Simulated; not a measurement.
# The first electron to leave Ce⁺

Aim: remove one electron from each of the outer sub-shells of Ce⁺ ([Xe] 4f(5/2: 2, 7/2: 0) 6s1) in turn, let the ion relax, and find the cheapest removal. The parent's configuration is the lowest that an earlier search found at this level.

The numbers are computed with a radial shooting solver on a logarithmic mesh, Libxc functionals (Dirac Kohn-Sham, relativistic LDA (MacDonald-Vosko exchange, VWN5 correlation), spin-unpolarised, spherical densities, finite nucleus), except any that are marked as measured or tabulated.

7 further runs of the same task are left out: 2 that didn't finish, 5 set aside as unsound or not needed.

**1. Starting point**

- element: cerium (Z = 58)
- charge: +1
- electrons: 57
- configuration: [Xe] 4f(5/2: 2, 7/2: 0) 6s1
- nuclear rms radius: 4.8771 fm

In the logs a row gives level, spin channel, occupation and eigenvalue; Etot, Ekin, Encl (electron-nucleus), Eh (Hartree) and Exc are energies, all in hartree; err is the last residual, it the number of iterations.

A shell typed twice in an input gives the lower j, then the higher j.

**2. The parent, Ce⁺**

From an earlier run at this level the parent has E = -8844.286988 hartree and these outer levels (eV):

| level | occupation | energy (eV) |
| --- | --- | --- |
| 4d3/2 | 4 | -111.51 |
| 4d5/2 | 6 | -108.25 |
| 5s1/2 | 2 | -43.229 |
| 5p1/2 | 2 | -28.386 |
| 5p3/2 | 4 | -25.800 |
| 6s1/2 | 1 | -8.173 |
| 4f5/2 | 2 | -6.724 |
| 4f7/2 | 0 | -6.437 |

**3. Remove 4f5/2: [Xe] 4f(5/2: 1, 7/2: 0) 6s1**

The run's settings:

```text
Z 58
configuration [Xe] 4f1 4f0 6s1
relativity Dirac
functional lda_x_rel,vwn5
spin unpolarised
j_filling energy
nucleus finite rms 4.8771 fm
c 137.035999084
```

The log of the run:

```text
1s1/2   1   2.0000       -1469.94560870
2s1/2   1   2.0000        -236.08391329
2p1/2   1   2.0000        -223.22321629
2p3/2   1   4.0000        -206.98164874
3s1/2   1   2.0000         -51.30006009
3p1/2   1   2.0000         -45.79957272
3p3/2   1   4.0000         -42.60655484
3d3/2   1   4.0000         -32.90327820
3d5/2   1   6.0000         -32.21391017
4s1/2   1   2.0000         -10.82278170
4p1/2   1   2.0000          -8.77327312
4p3/2   1   4.0000          -8.08193574
4d3/2   1   4.0000          -4.69808261
4d5/2   1   6.0000          -4.57648207
4f5/2   1   1.0000          -0.78447517
4f7/2   1   0.0000          -0.77188408
5s1/2   1   2.0000          -2.05198138
5p1/2   1   2.0000          -1.48108690
5p3/2   1   4.0000          -1.37537320
6s1/2   1   1.0000          -0.55727191
Etot -8843.782979818538
Ekin 9457.785150620573
Encl -21503.064302674808
Eh 3390.460306943016
Exc -188.96413470731875
err 1.0481180071395448e-08
it 14
```

E − E(parent) = 13.715 eV.

**4. Remove 6s1/2: [Xe] 4f(5/2: 2, 7/2: 0)**

Changes since step 3:

```diff
@@ -1,3 +1,3 @@
 Z 58
-configuration [Xe] 4f1 4f0 6s1
+configuration [Xe] 4f2 4f0
 relativity Dirac
```

The log of the run:

```text
1s1/2   1   2.0000       -1469.61539632
2s1/2   1   2.0000        -235.72570070
2p1/2   1   2.0000        -222.87052199
2p3/2   1   4.0000        -206.62692610
3s1/2   1   2.0000         -50.90466150
3p1/2   1   2.0000         -45.40595913
3p3/2   1   4.0000         -42.21173090
3d3/2   1   4.0000         -32.51247875
3d5/2   1   6.0000         -31.82257706
4s1/2   1   2.0000         -10.45135014
4p1/2   1   2.0000          -8.40564756
4p3/2   1   4.0000          -7.71905124
4d3/2   1   4.0000          -4.34617844
4d5/2   1   6.0000          -4.22634169
4f5/2   1   2.0000          -0.49371490
4f7/2   1   0.0000          -0.48296360
5s1/2   1   2.0000          -1.83829105
5p1/2   1   2.0000          -1.29103468
5p3/2   1   4.0000          -1.19498126
Etot -8843.896747101327
Ekin 9457.625335757752
Encl -21521.68491361163
Eh 3409.6279132047166
Exc -189.46508245216762
err 9.861100984658818e-09
it 14
```

E − E(parent) = 10.619 eV.

**5. Remove 5p3/2: [Kr] 4d10 4f(5/2: 2, 7/2: 0) 5s2 5p(1/2: 2, 3/2: 3) 6s1**

Changes since step 4:

```diff
@@ -1,3 +1,3 @@
 Z 58
-configuration [Xe] 4f2 4f0
+configuration [Kr] 4d10 4f2 4f0 5s2 5p2 5p3 6s1
 relativity Dirac
```

The log of the run:

```text
1s1/2   1   2.0000       -1469.81163915
2s1/2   1   2.0000        -235.91561149
2p1/2   1   2.0000        -223.06192932
2p3/2   1   4.0000        -206.81785150
3s1/2   1   2.0000         -51.08784893
3p1/2   1   2.0000         -45.58955132
3p3/2   1   4.0000         -42.39503404
3d3/2   1   4.0000         -32.69641783
3d5/2   1   6.0000         -32.00640816
4s1/2   1   2.0000         -10.63278122
4p1/2   1   2.0000          -8.58719713
4p3/2   1   4.0000          -7.90068005
4d3/2   1   4.0000          -4.52763583
4d5/2   1   6.0000          -4.40777383
4f5/2   1   2.0000          -0.66150893
4f7/2   1   0.0000          -0.65021911
5s1/2   1   2.0000          -1.99583261
5p1/2   1   2.0000          -1.43709451
5p3/2   1   3.0000          -1.33602986
6s1/2   1   1.0000          -0.55159619
Etot -8843.148192158444
Ekin 9456.970994552395
Encl -21510.50026320621
Eh 3399.583611625615
Exc -189.202535130245
err 3.6565416955580447e-09
it 15
```

E − E(parent) = 30.988 eV.

**6. Remove 5p1/2: [Kr] 4d10 4f(5/2: 2, 7/2: 0) 5s2 5p(1/2: 1, 3/2: 4) 6s1**

Changes since step 5:

```diff
@@ -1,3 +1,3 @@
 Z 58
-configuration [Kr] 4d10 4f2 4f0 5s2 5p2 5p3 6s1
+configuration [Kr] 4d10 4f2 4f0 5s2 5p1 5p4 6s1
 relativity Dirac
```

The log of the run:

```text
1s1/2   1   2.0000       -1469.82903383
2s1/2   1   2.0000        -235.93000864
2p1/2   1   2.0000        -223.07652279
2p3/2   1   4.0000        -206.83232431
3s1/2   1   2.0000         -51.10122160
3p1/2   1   2.0000         -45.60297558
3p3/2   1   4.0000         -42.40840874
3d3/2   1   4.0000         -32.70984825
3d5/2   1   6.0000         -32.01982385
4s1/2   1   2.0000         -10.64580823
4p1/2   1   2.0000          -8.60020644
4p3/2   1   4.0000          -7.91366946
4d3/2   1   4.0000          -4.54043543
4d5/2   1   6.0000          -4.42055015
4f5/2   1   2.0000          -0.67211100
4f7/2   1   0.0000          -0.66075660
5s1/2   1   2.0000          -2.00387955
5p1/2   1   1.0000          -1.44401052
5p3/2   1   4.0000          -1.34246991
6s1/2   1   1.0000          -0.55290044
Etot -8843.046889559926
Ekin 9456.642305001293
Encl -21509.386480710426
Eh 3398.8833072157945
Exc -189.18602106658818
err 3.366184413550417e-09
it 15
```

E − E(parent) = 33.745 eV.

**7. Ion rearranged (move 4f5/2 to 6p1/2 after a removal): [Xe] 4f(5/2: 1, 7/2: 0) 6p(1/2: 1, 3/2: 0)**

Changes since step 6:

```diff
@@ -1,3 +1,3 @@
 Z 58
-configuration [Kr] 4d10 4f2 4f0 5s2 5p1 5p4 6s1
+configuration [Xe] 4f1 4f0 6p1 6p0
 relativity Dirac
```

The log of the run:

```text
1s1/2   1   2.0000       -1469.97875669
2s1/2   1   2.0000        -236.11715283
2p1/2   1   2.0000        -223.25629581
2p3/2   1   4.0000        -207.01475825
3s1/2   1   2.0000         -51.33339650
3p1/2   1   2.0000         -45.83288423
3p3/2   1   4.0000         -42.63986725
3d3/2   1   4.0000         -32.93661098
3d5/2   1   6.0000         -32.24724384
4s1/2   1   2.0000         -10.85600465
4p1/2   1   2.0000          -8.80647286
4p3/2   1   4.0000          -8.11511806
4d3/2   1   4.0000          -4.73121171
4d5/2   1   6.0000          -4.60960357
4f5/2   1   1.0000          -0.81690543
4f7/2   1   0.0000          -0.80428338
5s1/2   1   2.0000          -2.08385792
5p1/2   1   2.0000          -1.51199138
5p3/2   1   4.0000          -1.40579332
6p1/2   1   1.0000          -0.44189991
6p3/2   1   0.0000          -0.42474897
Etot -8843.650049640168
Ekin 9457.636882113457
Encl -21500.981556036433
Eh 3388.6247952111676
Exc -188.93017092835908
err 3.7784637370146833e-10
it 15
```

E − E(parent) = 17.332 eV.

**8. Ion rearranged (move 4f5/2 to 5d3/2 after a removal): [Xe] 4f(5/2: 1, 7/2: 0) 5d(3/2: 1, 5/2: 0)**

Changes since step 7:

```diff
@@ -1,3 +1,3 @@
 Z 58
-configuration [Xe] 4f1 4f0 6p1 6p0
+configuration [Xe] 4f1 4f0 5d1 5d0
 relativity Dirac
```

The log of the run:

```text
1s1/2   1   2.0000       -1469.84876960
2s1/2   1   2.0000        -235.98186834
2p1/2   1   2.0000        -223.12151681
2p3/2   1   4.0000        -206.87976666
3s1/2   1   2.0000         -51.20017469
3p1/2   1   2.0000         -45.69961106
3p3/2   1   4.0000         -42.50667610
3d3/2   1   4.0000         -32.80276654
3d5/2   1   6.0000         -32.11344312
4s1/2   1   2.0000         -10.72443850
4p1/2   1   2.0000          -8.67493356
4p3/2   1   4.0000          -7.98364948
4d3/2   1   4.0000          -4.59973162
4d5/2   1   6.0000          -4.47814719
4f5/2   1   1.0000          -0.68956129
4f7/2   1   0.0000          -0.67711458
5s1/2   1   2.0000          -1.96089663
5p1/2   1   2.0000          -1.39494562
5p3/2   1   4.0000          -1.29150977
5d3/2   1   1.0000          -0.55691035
5d5/2   1   0.0000          -0.54722313
Etot -8843.83821476742
Ekin 9457.75140968541
Encl -21508.411610577914
Eh 3395.928383015377
Exc -189.10639689029227
err 6.395624069768172e-09
it 14
```

E − E(parent) = 12.212 eV.

**9. All runs together**

| case | final configuration | Δ-SCF (eV) | −ε of the level emptied (eV) |
| --- | --- | --- | --- |
| remove 6s1/2 | [Xe] 4f(5/2: 2, 7/2: 0) | 10.619 | 8.173 |
| ion rearranged (move 4f5/2 to 5d3/2 after a removal) | [Xe] 4f(5/2: 1, 7/2: 0) 5d(3/2: 1, 5/2: 0) | 12.212 | - |
| remove 4f5/2 | [Xe] 4f(5/2: 1, 7/2: 0) 6s1 | 13.715 | 6.724 |
| ion rearranged (move 4f5/2 to 6p1/2 after a removal) | [Xe] 4f(5/2: 1, 7/2: 0) 6p(1/2: 1, 3/2: 0) | 17.332 | - |
| remove 5p3/2 | [Kr] 4d10 4f(5/2: 2, 7/2: 0) 5s2 5p(1/2: 2, 3/2: 3) 6s1 | 30.988 | 25.800 |
| remove 5p1/2 | [Kr] 4d10 4f(5/2: 2, 7/2: 0) 5s2 5p(1/2: 1, 3/2: 4) 6s1 | 33.745 | 28.386 |

In words: Removal from 6s1/2 costs least (10.619 eV), ahead of 4f5/2 (13.715 eV). The highest eigenvalue of the parent belongs to 4f5/2, so the eigenvalues alone would have pointed elsewhere. NIST lists 10.96 eV (semi-empirical); its ground configuration differs from the one found lowest here for the parent. Spin polarisation and multiplet splitting are left out, so open shells lie too high by an amount that depends on their filling.

Time and hardware: 7 timed runs behind this took 0.11 to 0.13 s of wall time each (median 0.12 s), on one thread (processor not recorded).
